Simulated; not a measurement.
**Sc2Al: tests of the settings**

Aim, for Sc2Al: relax the cell with several choices of dispersion correction.

Method: DFT PBE, scalar-relativistic, plane waves, PAW for the base; runs at other levels say so in their headings and inputs.

1 further run of the same task is left out (set aside as unsound or not needed).

### 1 The system as given

It takes space group P6_3/mmc (No. 194, hexagonal). The conventional cell has a = 4.893 Å, b = 4.893 Å, c = 6.161 Å, α = 90.00°, β = 90.00°, γ = 120.00°. Around Sc (site symmetry -3m) lie 8 Sc at 3.08 to 3.22 Å and 6 Al at 3.22 Å. Sc (site symmetry -6m2) is surrounded by 5 Al at 2.82 to 3.08 Å and 6 Sc at 3.22 Å. Around Al (site symmetry -6m2) lie 11 Sc at 2.82 to 3.22 Å.

As a file:

```cif
data_structure
_symmetry_space_group_name_H-M 'P6_3/mmc'
_symmetry_Int_Tables_number 194
_cell_length_a 4.8926
_cell_length_b 4.8926
_cell_length_c 6.1614
_cell_angle_alpha 90.000
_cell_angle_beta 90.000
_cell_angle_gamma 120.000
_cell_volume 127.73
loop_
_atom_site_label
_atom_site_type_symbol
_atom_site_symmetry_multiplicity
_atom_site_Wyckoff_symbol
_atom_site_fract_x
_atom_site_fract_y
_atom_site_fract_z
_atom_site_occupancy
Sc1 Sc 2 a 0.00000 0.00000 0.00000 1
Sc2 Sc 2 d 0.33333 0.66667 0.75000 1
Al1 Al 2 c 0.33333 0.66667 0.25000 1
```

The structure comes from the Materials Project (structure only); it is used as listed.

### 2 The base run, which the others are set against

Input file input.yaml:

```yaml
crystal:
  lattice:
    - [4.8926114005, 0.0, 0.0]
    - [-2.4463057002, 4.2371257637, 0.0]
    - [0.0, 0.0, 6.16142057]
  atoms:
    - { symbol: Sc, position: [0.0, 0.0, 0.0] }
    - { symbol: Sc, position: [0.0, 0.0, 0.5] }
    - { symbol: Sc, position: [0.33333333, 0.66666667, 0.75] }
    - { symbol: Sc, position: [0.66666667, 0.33333333, 0.25] }
    - { symbol: Al, position: [0.33333333, 0.66666667, 0.25] }
    - { symbol: Al, position: [0.66666667, 0.33333333, 0.75] }
basis:
  ecutwfc: 420
kpoints:
  mp_grid: { grid: [12, 12, 6] }
hamiltonian:
  xc: pbe
scf:
  occupations: { method: gaussian, width: 0.1 }
output:
  forces: true
  stress: true
  eigenvalues: true
  populations: true
  write_density: true
  write_potential: true
  elf: true
  volumetric_format: npy
```

It was run beforehand and gave: -1603.3914 eV/atom at zero smearing, pressure 0.17 GPa, largest force 0.000 eV/Å, no gap on the mesh, in 6 SCF cycles and 23 s.

### 3 Relaxation, dispersion correction: D3(BJ)

Input file input.yaml:

```yaml
crystal:
  lattice:
    - [4.8926114005, 0.0, 0.0]
    - [-2.4463057002, 4.2371257637, 0.0]
    - [0.0, 0.0, 6.16142057]
  atoms:
    - { symbol: Sc, position: [0.0, 0.0, 0.0] }
    - { symbol: Sc, position: [0.0, 0.0, 0.5] }
    - { symbol: Sc, position: [0.3333333333, 0.6666666667, 0.75] }
    - { symbol: Sc, position: [0.6666666667, 0.3333333333, 0.25] }
    - { symbol: Al, position: [0.3333333333, 0.6666666667, 0.25] }
    - { symbol: Al, position: [0.6666666667, 0.3333333333, 0.75] }
basis:
  ecutwfc: 420
kpoints:
  mp_grid: { grid: [12, 12, 6] }
hamiltonian:
  xc: pbe
  dispersion: d3bj
scf:
  occupations: { method: gaussian, width: 0.1 }
output:
  forces: true
  stress: true
  eigenvalues: true
relax:
  adjacent_minimum: "off"
  f_tol: 0.01
  max_steps: 60
  cell: { stress_tol: 0.05 }
```

Launch:

```
> dft run input.yaml --threads 1 --pin off --max-ram 2560MiB --backend cpu --events-out ev --progress --plain --runs-dir out
```

The program printed:

```text
Warning: RAYON_NUM_THREADS=1 ignored (pool sized by the plan → 1); use --threads N
Engine: dft, aarch64-unknown-linux-gnu
Pseudopotentials: kind: paw
Pseudopotential: Sc, paw, valence charge 11, recommended cutoff 420 eV (normal), Sc.paw
Pseudopotential: Al, paw, valence charge 3, recommended cutoff 420 eV (normal), Al.paw
Functional definition: PBE
  parameter kappa = 0.804
  parameter beta = 0.06672455060314922
  exchange = pbe_x(kappa = kappa, mu = beta*pi^2/3)
  correlation = pbe_c(beta = beta)
Crystal: 6 atoms, lattice volume = 127.730 Å³
Basis set: ecut = 420 eV, 2463 PW (Γ), exchange–correlation on 72×72×90 points (8 copies of the dense FFT grid, shifted against one another)
Bands: 31, of which v1, the nominal top of the filled ones, is band 25 counted from 1 (24 counted from 0)
Symmetry: 24 space group operations
Space group: P63/mmc (ITA 194), of the structure as read, at distance tolerance 5.0e-5 Å
k-points: 76 of 864
Non-local potential: Sc, projectors of the file, l = 0: 3, l = 1: 2, l = 2: 3, l = 3: 1
Non-local potential: Al, projectors of the file, l = 0: 2, l = 1: 2, l = 2: 1
PAW form: soft (Blöchl's): semilocal exchange-correlation on the pseudo side does not see the compensation charge
PAW one-centre angular grid: Sc, 590 points (default); XC on 64 Gauss nodes
PAW one-centre angular grid: Al, 110 points (default); XC on 64 Gauss nodes
Initial density: superposition of atomic densities (neutral atoms: chi_scale 0, normalization atom), corrected by the library's trained network
Initial wavefunctions: pseudopotential atomic-orbital guess
Functional: x = pbe(κ = 0.804, μ = 0.2195149727645171), c = pbe(β = 0.06672455060314922)
SCF iter   1: F=—  HF=-9622.659647 eV  |F-HF|=—  |Δ(HF+E_count)|=         —  Δρ=3.64e-3  dr2=2.86e-2  ethr=1.77e-3  ⟨swp⟩=5.8  Hψ=10185  notcnv=0
preconditioner: auto → Kerker (q_TF=auto, 2.333 Å⁻¹)  [metal: Δε(μ)=0.014 eV  Ē_g=3.208 eV  σ=0.100 eV  W_gap=0.08  n_scr=22 (ndim 8)  ℏωp=13.9 eV  f_vac=0.000  D(μ)=7.34/eV (n_scr^D=72)]
SCF iter   2: F=—  HF=-9622.654581 eV  |F-HF|=—  |Δ(HF+E_count)|=   5.07e-3  Δρ=1.71e-3  dr2=5.53e-3  ethr=5.72e-5  ⟨swp⟩=1.6  Hψ=3107  notcnv=0
SCF iter   3: F=—  HF=-9622.653822 eV  |F-HF|=—  |Δ(HF+E_count)|=   7.60e-4  Δρ=3.93e-4  dr2=1.57e-4  ethr=1.11e-5  ⟨swp⟩=2.0  Hψ=2889  notcnv=0
SCF iter   4: F=—  HF=-9622.653854 eV  |F-HF|=—  |Δ(HF+E_count)|=   3.24e-5  Δρ=6.92e-5  dr2=4.63e-6  ethr=3.14e-7  ⟨swp⟩=2.0  Hψ=2900  notcnv=0
SCF iter   5: F=—  HF=-9622.653886 eV  |F-HF|=—  |Δ(HF+E_count)|=   3.18e-5  Δρ=1.19e-5  dr2=1.89e-7  ethr=9.25e-9  ⟨swp⟩=1.8  Hψ=2750  notcnv=0
SCF iter   6: F=-9622.653886 eV  HF=-9622.653886 eV  |F-HF|=8.08e-9  |Δ(HF+E_count)|=   1.90e-8  Δρ=2.98e-6  dr2=1.22e-8  ethr=2.00e-10  ⟨swp⟩=6.6  Hψ=8510  notcnv=0
SCF 1 converged in 6 iterations: F = -9622.653886 eV  dr2 = 1.22e-8
relax step   1: F+E_penalty+E_count = -9622.65388603 eV  Δ(F+E_penalty+E_count) = +0.000e0 eV  max|allowed force component| = 1.185e-17 eV/Å  Δτ_max = 0.0000 Å  P = -2.787 GPa  Ω = 127.730 Å³  (6 SCF iters, dr2 threshold 1.00e-7 eV, accepted)
Crystal: 6 atoms, lattice volume = 119.386 Å³
Basis set: ecut = 420 eV, 2287 PW (Γ), exchange–correlation on 72×72×90 points (8 copies of the dense FFT grid, shifted against one another)
Initial density: handed on by an earlier stage of this run
Initial wavefunctions: those handed on with the density
iter 1 solved again at ethr=3.39e-6 eV; its pass at ethr=3.10e-3 eV (dr2=1.70e-3 eV) is discarded
SCF iter   1: F=—  HF=-9622.679301 eV  |F-HF|=—  |Δ(HF+E_count)|=         —  Δρ=1.27e-3  dr2=1.77e-3  ethr=3.39e-6  ⟨swp⟩=2.5  Hψ=13677  notcnv=0
preconditioner: auto → Kerker (q_TF=auto, 2.360 Å⁻¹)  [metal: Δε(μ)=0.004 eV  Ē_g=3.297 eV  σ=0.100 eV  W_gap=0.03  n_scr=22 (ndim 8)  ℏωp=14.4 eV  f_vac=0.000  D(μ)=7.09/eV (n_scr^D=72)]
SCF iter   2: F=—  HF=-9622.678716 eV  |F-HF|=—  |Δ(HF+E_count)|=   5.85e-4  Δρ=8.07e-4  dr2=7.21e-4  ethr=3.39e-6  ⟨swp⟩=2.0  Hψ=2656  notcnv=0
SCF iter   3: F=—  HF=-9622.678552 eV  |F-HF|=—  |Δ(HF+E_count)|=   1.64e-4  Δρ=2.40e-4  dr2=8.54e-5  ethr=1.44e-6  ⟨swp⟩=2.1  Hψ=2778  notcnv=0
SCF iter   4: F=—  HF=-9622.678559 eV  |F-HF|=—  |Δ(HF+E_count)|=   6.95e-6  Δρ=1.08e-4  dr2=2.11e-5  ethr=1.71e-7  ⟨swp⟩=2.2  Hψ=3420  notcnv=0
SCF iter   5: F=—  HF=-9622.678556 eV  |F-HF|=—  |Δ(HF+E_count)|=   2.96e-6  Δρ=2.99e-5  dr2=1.48e-6  ethr=4.21e-8  ⟨swp⟩=2.2  Hψ=3159  notcnv=0
SCF iter   6: F=-9622.678556 eV  HF=-9622.678556 eV  |F-HF|=5.83e-8  |Δ(HF+E_count)|=   2.23e-7  Δρ=7.38e-6  dr2=9.87e-8  ethr=1.20e-9  ⟨swp⟩=5.8  Hψ=8922  notcnv=0
SCF 2 converged in 6 iterations: F = -9622.678556 eV  dr2 = 9.87e-8
relax step   2: F+E_penalty+E_count = -9622.67855595 eV  Δ(F+E_penalty+E_count) = -2.467e-2 eV  max|allowed force component| = 6.120e-18 eV/Å  Δτ_max = 0.0000 Å  P = +2.138 GPa  Ω = 119.386 Å³  energy of the carried Pulay correction = +1.844e-3 eV  (6 SCF iters, dr2 threshold 6.00e-7 eV, accepted)
Crystal: 6 atoms, lattice volume = 122.891 Å³
Basis set: ecut = 420 eV, 2373 PW (Γ), exchange–correlation on 72×72×90 points (8 copies of the dense FFT grid, shifted against one another)
iter 1 solved again at ethr=8.46e-7 eV; its pass at ethr=3.10e-3 eV (dr2=4.23e-4 eV) is discarded
SCF iter   1: F=—  HF=-9622.700309 eV  |F-HF|=—  |Δ(HF+E_count)|=         —  Δρ=5.90e-4  dr2=4.21e-4  ethr=8.46e-7  ⟨swp⟩=2.4  Hψ=14539  notcnv=0
preconditioner: auto → Kerker (q_TF=auto, 2.349 Å⁻¹)  [metal: Δε(μ)=0.003 eV  Ē_g=3.247 eV  σ=0.100 eV  W_gap=0.02  n_scr=22 (ndim 8)  ℏωp=14.2 eV  f_vac=0.000  D(μ)=7.27/eV (n_scr^D=72)]
SCF iter   2: F=—  HF=-9622.700218 eV  |F-HF|=—  |Δ(HF+E_count)|=   9.12e-5  Δρ=3.73e-4  dr2=1.76e-4  ethr=8.41e-7  ⟨swp⟩=1.1  Hψ=2362  notcnv=0
SCF iter   3: F=—  HF=-9622.700170 eV  |F-HF|=—  |Δ(HF+E_count)|=   4.77e-5  Δρ=7.85e-5  dr2=8.38e-6  ethr=3.53e-7  ⟨swp⟩=2.2  Hψ=3097  notcnv=0
iter 4 did not close the SCF: its close was put off for the readings that it lacked (scf_convergence_deferred on its scf_iter line)
SCF iter   4: F=-9622.700168 eV  HF=-9622.700168 eV  |F-HF|=1.32e-7  |Δ(HF+E_count)|=   1.93e-6  Δρ=1.76e-5  dr2=3.74e-7  ethr=1.68e-8  ⟨swp⟩=2.0  Hψ=3001  notcnv=0
iter 5 did not close the SCF: its close was put off for the readings that it lacked (scf_convergence_deferred on its scf_iter line)
SCF iter   5: F=-9622.700168 eV  HF=-9622.700168 eV  |F-HF|=1.59e-8  |Δ(HF+E_count)|=   9.66e-8  Δρ=4.03e-6  dr2=2.57e-8  ethr=7.47e-10  ⟨swp⟩=2.9  Hψ=4555  notcnv=0
SCF iter   6: F=-9622.700168 eV  HF=-9622.700168 eV  |F-HF|=1.58e-10  |Δ(HF+E_count)|=   4.35e-9  Δρ=6.76e-7  dr2=5.73e-10  ethr=5.13e-11  ⟨swp⟩=1.1  Hψ=6827  notcnv=0
SCF 3 converged in 6 iterations: F = -9622.700168 eV  dr2 = 5.73e-10
relax step   3: F+E_penalty+E_count = -9622.70016802 eV  Δ(F+E_penalty+E_count) = -2.161e-2 eV  max|allowed force component| = 2.747e-18 eV/Å  Δτ_max = 0.0000 Å  P = -0.110 GPa  Ω = 122.891 Å³  energy of the carried Pulay correction = +1.055e-3 eV  (6 SCF iters, dr2 threshold 6.00e-7 eV, accepted)
Crystal: 6 atoms, lattice volume = 122.715 Å³
iter 1 solved again at ethr=2.01e-9 eV; its pass at ethr=3.10e-3 eV (dr2=1.01e-6 eV) is discarded
SCF iter   1: F=—  HF=-9622.700248 eV  |F-HF|=—  |Δ(HF+E_count)|=         —  Δρ=3.01e-5  dr2=1.12e-6  ethr=2.01e-9  ⟨swp⟩=2.7  Hψ=12527  notcnv=0
preconditioner: auto → Kerker (q_TF=auto, 2.349 Å⁻¹)  [metal: Δε(μ)=0.003 eV  Ē_g=3.251 eV  σ=0.100 eV  W_gap=0.01  n_scr=22 (ndim 8)  ℏωp=14.2 eV  f_vac=0.000  D(μ)=7.25/eV (n_scr^D=72)]
SCF iter   2: F=—  HF=-9622.700273 eV  |F-HF|=—  |Δ(HF+E_count)|=   2.48e-5  Δρ=1.89e-5  dr2=4.56e-7  ethr=2.01e-9  ⟨swp⟩=1.6  Hψ=2549  notcnv=0
iter 3 did not close the SCF: its close was put off for the readings that it lacked (scf_convergence_deferred on its scf_iter line)
SCF iter   3: F=-9622.700273 eV  HF=-9622.700273 eV  |F-HF|=7.52e-9  |Δ(HF+E_count)|=   1.26e-7  Δρ=3.95e-6  dr2=2.12e-8  ethr=9.12e-10  ⟨swp⟩=2.1  Hψ=2973  notcnv=0
iter 4 did not close the SCF: its close was put off for the readings that it lacked (scf_convergence_deferred on its scf_iter line)
SCF iter   4: F=-9622.700273 eV  HF=-9622.700273 eV  |F-HF|=3.33e-10  |Δ(HF+E_count)|=   5.16e-9  Δρ=8.73e-7  dr2=9.50e-10  ethr=4.24e-11  ⟨swp⟩=2.0  Hψ=3032  notcnv=0
iter 5 did not close the SCF: its close was put off for the readings that it lacked (scf_convergence_deferred on its scf_iter line)
SCF iter   5: F=-9622.700273 eV  HF=-9622.700273 eV  |F-HF|=2.91e-11  |Δ(HF+E_count)|=  2.29e-10  Δρ=1.94e-7  dr2=5.45e-11  ethr=1.90e-12  ⟨swp⟩=2.6  Hψ=3975  notcnv=0
SCF iter   6: F=-9622.700273 eV  HF=-9622.700273 eV  |F-HF|=1.82e-12  |Δ(HF+E_count)|=  9.09e-12  Δρ=3.18e-8  dr2=1.14e-12  ethr=1.00e-12  ⟨swp⟩=1.0  Hψ=5016  notcnv=0
SCF 4 converged in 6 iterations: F = -9622.700273 eV  dr2 = 1.14e-12
relax step   4: F+E_penalty+E_count = -9622.70027317 eV  Δ(F+E_penalty+E_count) = -1.052e-4 eV  max|allowed force component| = 9.830e-18 eV/Å  Δτ_max = 0.0000 Å  P = -0.004 GPa  Ω = 122.715 Å³  energy of the carried Pulay correction = +1.094e-3 eV  (6 SCF iters, dr2 threshold 4.45e-8 eV, accepted)
Initial wavefunctions: pseudopotential atomic-orbital guess (no wavefunctions were taken with the density)
iter 1 solved again at ethr=6.65e-8 eV; its pass at ethr=3.10e-3 eV (dr2=3.32e-5 eV) is discarded
SCF iter   1: F=—  HF=-9622.699247 eV  |F-HF|=—  |Δ(HF+E_count)|=         —  Δρ=5.54e-5  dr2=4.87e-7  ethr=6.65e-8  ⟨swp⟩=3.2  Hψ=15805  notcnv=0
SCF iter   2: F=—  HF=-9622.699273 eV  |F-HF|=—  |Δ(HF+E_count)|=   2.63e-5  Δρ=2.91e-5  dr2=1.36e-7  ethr=9.75e-10  ⟨swp⟩=2.9  Hψ=4481  notcnv=0
SCF iter   3: F=—  HF=-9622.699273 eV  |F-HF|=—  |Δ(HF+E_count)|=   2.58e-7  Δρ=3.02e-6  dr2=1.70e-9  ethr=2.72e-10  ⟨swp⟩=2.0  Hψ=4272  notcnv=0
iter 4 did not close the SCF: its close was put off for the readings that it lacked (scf_convergence_deferred on its scf_iter line)
SCF iter   4: F=-9622.699273 eV  HF=-9622.699273 eV  |F-HF|=4.00e-11  |Δ(HF+E_count)|=   2.36e-9  Δρ=2.35e-7  dr2=5.04e-11  ethr=3.40e-12  ⟨swp⟩=3.0  Hψ=4675  notcnv=0
iter 5 did not close the SCF: its close was put off for the readings that it lacked (scf_convergence_deferred on its scf_iter line)
SCF iter   5: F=-9622.699273 eV  HF=-9622.699273 eV  |F-HF|=1.82e-12  |Δ(HF+E_count)|=  5.28e-11  Δρ=4.70e-8  dr2=3.20e-12  ethr=1.00e-12  ⟨swp⟩=1.0  Hψ=2356  notcnv=0
SCF iter   6: F=-9622.699273 eV  HF=-9622.699273 eV  |F-HF|=0.00e0  |Δ(HF+E_count)|=  1.82e-12  Δρ=1.22e-8  dr2=2.30e-13  ethr=1.00e-12  ⟨swp⟩=2.2  Hψ=6918  notcnv=0
SCF 5 converged in 6 iterations: F = -9622.699273 eV  dr2 = 2.30e-13
relax step   5: F+E_penalty+E_count = -9622.69927313 eV  Δ(F+E_penalty+E_count) = +1.000e-3 eV  max|allowed force component| = 9.637e-18 eV/Å  Δτ_max = 0.0000 Å  P = -0.010 GPa  Ω = 122.715 Å³  stress off target by 1.14e-2 GPa  SCF on the basis re-selected at this cell (its energy is not comparable with the rows above)  (6 SCF iters)
basis re-selected at this cell: Δ(F+E_penalty+E_count) = +1.000e-3 eV, ΔP = -0.006 GPa vs the last step (what re-selecting the basis moved, of the pressure what is left beyond the Pulay correction that the steps carried, after the strain that the cell walked since its last selection, with what the two solves' SCF thresholds leave and, on support functions, any second-order correction that the steps lacked; it is no measure of the basis error at this ecutwfc). This SCF's stress stands 1.14e-2 GPa from its target on what of the cell is left free (relax.cell.stress_tol is 5.00e-2 GPa) and its largest allowed force component is 9.64e-18 eV/Å (relax.f_tol is 1.00e-2 eV/Å): within both
SCF converged after 6 iterations
Free energy (F): -9622.699273 eV
Harris-Foulkes:  -9622.699273 eV  (|F-HF|=0.00e0)
Internal energy: -9622.663000 eV  (E = F + TS)
E sigma→0 (E₀):  -9622.681137 eV
Entropy (-TS):   -0.036273 eV (-6.046 meV/atom)
Fermi energy:    9.581240 eV
--- Per-component energies (eV) ---
  E_band       = -629.554529
  E_kinetic    = 1092.358072
  E_local      = -3556.999800  (includes V_loc(G=0)·N_el)
  E_nonlocal   = 353.829643
  E_hartree    = 1265.123085
  E_xc         = -498.268999
  E_vxc        = -576.496094  (∫ρ·V_xc dr)
  E_paw        = -4757.556992  (= ΣΔE_a)
  E_vpaw       = -472.492575  (= ΣTr[D̂ρ^β])
  E_aug_tail   = 0.000038  (compensation charges beyond the density's cutoff)
  E_ewald      = -3518.764750
  E_disp       = -2.383297  (pairwise vdW)
  E_smearing   = -0.036273  (= −TS)
  E_closure    = 0.000000  (closes the sum)
  Σ components = -9622.699273   (vs F -9622.699273, Δ=0.00e0)
--- Forces (eV/Å), atoms counted from 1 ---
  atom   1  Sc     0.00000000    -0.00000000     0.00000000
  atom   2  Sc    -0.00000000     0.00000000     0.00000000
  atom   3  Sc    -0.00000000     0.00000000     0.00000000
  atom   4  Sc     0.00000000    -0.00000000    -0.00000000
  atom   5  Al    -0.00000000     0.00000000    -0.00000000
  atom   6  Al     0.00000000     0.00000000     0.00000000
  max |Σ_I F_I| component: 2.31e-18 eV/Å
--- Stress (GPa, compression-positive) ---
       -0.008605      -0.000000      -0.000000
       -0.000000      -0.008605       0.000000
       -0.000000       0.000000      -0.011400
  P = ⅓ Tr σ = -0.0095 GPa (-0.095 kbar)
--- Band table (eV; the first three rows and the last of 76) ---
  k-point 0: bands = ["-39.8350", "-39.7667", "-39.7460", "-39.7282", "-18.6320", "-18.5787", "-18.5787", "-18.4389", "-18.4389", "-18.4196", "-18.4196", "-18.3803", "-18.3698", "-18.3164", "-18.3164", "-18.1931", "2.3497", "5.1959", "6.8201", "7.7171", "7.7171", "8.8883", "8.9048", "8.9048", "9.1712", "9.1712", "9.5239", "9.5239", "11.5349", "11.6535", "11.6535"]
  k-point 1: bands = ["-39.8313", "-39.7742", "-39.7419", "-39.7286", "-18.6057", "-18.5728", "-18.5728", "-18.4648", "-18.4648", "-18.3961", "-18.3961", "-18.3773", "-18.3742", "-18.3199", "-18.3199", "-18.2197", "2.4716", "4.8059", "7.1674", "7.7533", "7.7533", "8.6379", "8.6379", "8.9517", "9.4104", "9.4104", "9.5521", "9.5521", "11.5021", "11.6411", "11.7454"]
  k-point 2: bands = ["-39.8209", "-39.7892", "-39.7362", "-39.7298", "-18.5559", "-18.5559", "-18.5348", "-18.4986", "-18.4986", "-18.3916", "-18.3691", "-18.3691", "-18.3678", "-18.3301", "-18.3301", "-18.2864", "2.8274", "4.0858", "7.8191", "7.8627", "7.8627", "8.3113", "8.3113", "8.9444", "9.6221", "9.6221", "9.6266", "9.6266", "11.0097", "11.5811", "11.9986"]
  k-point 75: bands = ["-39.7907", "-39.7907", "-39.7472", "-39.7472", "-18.5953", "-18.5953", "-18.5287", "-18.5287", "-18.4476", "-18.4476", "-18.3814", "-18.3814", "-18.3324", "-18.3324", "-18.2696", "-18.2696", "4.8274", "4.8274", "6.6149", "6.6149", "7.1529", "7.1529", "8.9587", "8.9587", "9.9299", "9.9299", "10.2223", "10.2223", "10.7311", "10.7311", "11.1757"]
--- Relaxed structure (4 steps of the walk, 4 accepted, 1 SCFs on fresh bases) ---
  F+E_penalty+E_count = -9622.69927313 eV   max|allowed force component| = 9.637e-18 eV/Å   (the final SCF, on the basis selected at the relaxed cell)
  cell:  # Å, volume = 122.7149 Å³
    - [4.834813425132897, -2.8526333199074346e-11, -2.4947228291392e-34]
    - [-2.4174067125417436, 4.187071248737405, -9.806473479370975e-35]
    - [0.0, -3.3380387289780843e-34, 6.06188046502853]
  atoms:
    - { symbol: Sc, position: [2.0157344903697746e-34, -1.9289211759392696e-34, 1.727815714255054e-35] }
    - { symbol: Sc, position: [3.145950431450322e-35, -1.3604541477219075e-34, 0.5000000000000001] }
    - { symbol: Sc, position: [0.3333333333333333, 0.6666666666666666, 0.7500000000000001] }
    - { symbol: Sc, position: [0.6666666666666667, 0.33333333333333337, 0.25000000000000006] }
    - { symbol: Al, position: [0.3333333333333333, 0.6666666666666666, 0.25000000000000006] }
    - { symbol: Al, position: [0.6666666666666667, 0.33333333333333337, 0.7500000000000001] }
```

Run time: 93 s. Hardware: 1 thread of Arm Neoverse V1, shared host; peak memory 0.53 GiB.

Relaxation path:

```
step  E - E(step 1) (eV/cell)  largest force component (eV/Å)  pressure (GPa)  volume (Å³)
   1                   0.0000                          0.0000           -2.79       127.73
   2                  -0.0247                          0.0000            2.14       119.39
   3                  -0.0463                          0.0000           -0.11       122.89
   4                  -0.0464                          0.0000            0.00       122.71
   5                  -0.0454                          0.0000           -0.01       122.71
```

Step 1 is the start. Step 5 repeats the geometry before it on a plane-wave basis chosen anew for that cell, so its energy need not be comparable with the rows above.

|  | before | after | change |
| --- | --- | --- | --- |
| a (Å) | 4.893 | 4.835 | -1.2 % |
| b (Å) | 4.893 | 4.835 | -1.2 % |
| c (Å) | 6.161 | 6.062 | -1.6 % |
| volume (Å³/atom) | 21.29 | 20.45 | -3.9 % |
| shortest distance (Å) | 2.825 | 2.791 | -1.2 % |
| space group (0.01 Å) | P6_3/mmc | P6_3/mmc | same |

The run keeps the 24 symmetry operations of the start, so it could not have lowered the symmetry.

Result: -1603.7802 eV/atom at zero smearing, volume 20.45 Å³/atom and no gap on the mesh.

[end of part 1 of 4]
